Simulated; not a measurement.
# Si7Ge: the cost of one run

Method: DFT PBE, scalar-relativistic, plane waves, PAW.

17 further runs of the same task are left out: 17 set aside as unsound or not needed. Runs told in other sessions of the task aren't counted.

## (1) The starting structure

Symmetry: P-43m, No. 215, cubic system. The conventional cell has a = 5.500 Å, b = 5.500 Å, c = 5.500 Å, α = 90.00°, β = 90.00°, γ = 90.00°. Si (site symmetry 3m) is surrounded by 3 Si at 2.37 Å and 1 Ge at 2.41 Å. Si (site symmetry -42m) has 4 Si at 2.37 Å in its first shell of neighbours. Ge (site symmetry -43m) is surrounded by 4 Si at 2.41 Å.

Structure file:

```cif
data_structure
_symmetry_space_group_name_H-M 'P 1'
_symmetry_Int_Tables_number 1
_cell_length_a 5.5005
_cell_length_b 5.5005
_cell_length_c 5.5005
_cell_angle_alpha 90.000
_cell_angle_beta 90.000
_cell_angle_gamma 90.000
_cell_volume 166.42
loop_
_atom_site_label
_atom_site_type_symbol
_atom_site_fract_x
_atom_site_fract_y
_atom_site_fract_z
_atom_site_occupancy
Si1 Si 0.25290 0.25290 0.25290 1
Si2 Si 0.00000 0.50000 0.50000 1
Si3 Si 0.50000 0.50000 0.00000 1
Si4 Si 0.50000 0.00000 0.50000 1
Si5 Si 0.74710 0.25290 0.74710 1
Si6 Si 0.74710 0.74710 0.25290 1
Si7 Si 0.25290 0.74710 0.74710 1
Ge1 Ge 0.00000 0.00000 0.00000 1
```

It goes back to an entry of the Materials Project, which need not be the stable form.

It is the result of an earlier relaxation at this level (volume 20.80 Å³/atom; gap on the mesh: 0.42 eV).

## (2) Plan of the line

The energy is mapped over volume and the cell's shape.

The axes are (1) volume per atom: 7 values from 17.47 to 24.13 Å³; (2) c/a of the conventional cell: 7 values from 0.886 to 1.128.

Nothing else is relaxed (fractional coordinates fixed). Energies count from the relaxed crystal. Points are written as (first, second).

## (3) Grid point (24.13 Å³, 0.886)

input.yaml

```yaml
crystal:
  lattice:
    - [6.01651753, 0.0, 0.0]
    - [0.0, 6.01651753, 0.0]
    - [0.0, 0.0, 5.3330411386]
  atoms:
    - { symbol: Si, position: [0.2529043757, 0.2529043757, 0.2529043757] }
    - { symbol: Si, position: [0.0, 0.5, 0.5] }
    - { symbol: Si, position: [0.5, 0.5, 0.0] }
    - { symbol: Si, position: [0.5, 0.0, 0.5] }
    - { symbol: Si, position: [0.7470956243, 0.2529043757, 0.7470956243] }
    - { symbol: Si, position: [0.7470956243, 0.7470956243, 0.2529043757] }
    - { symbol: Si, position: [0.2529043757, 0.7470956243, 0.7470956243] }
    - { symbol: Ge, position: [0.0, 0.0, 0.0] }
basis:
  ecutwfc: 420
kpoints:
  mp_grid: { grid: [8, 8, 8] }
hamiltonian:
  xc: pbe
  pseudopotentials: { kind: paw, paw: { folder: soft_1 } }
scf:
  occupations: { method: gaussian, width: 0.05 }
output:
  forces: true
  stress: true
  eigenvalues: true
```

Command:

```sh
> dft run input.yaml --threads 2 --pin off --max-ram 4096MiB --backend cpu --events-out ev --progress --plain --runs-dir out
```

**Question.** How long does this run take on 2 threads of Intel Xeon 6975P-C (Granite Rapids), shared host, and how much memory does it need?

About 11 s, with a peak of 0.63 GiB.
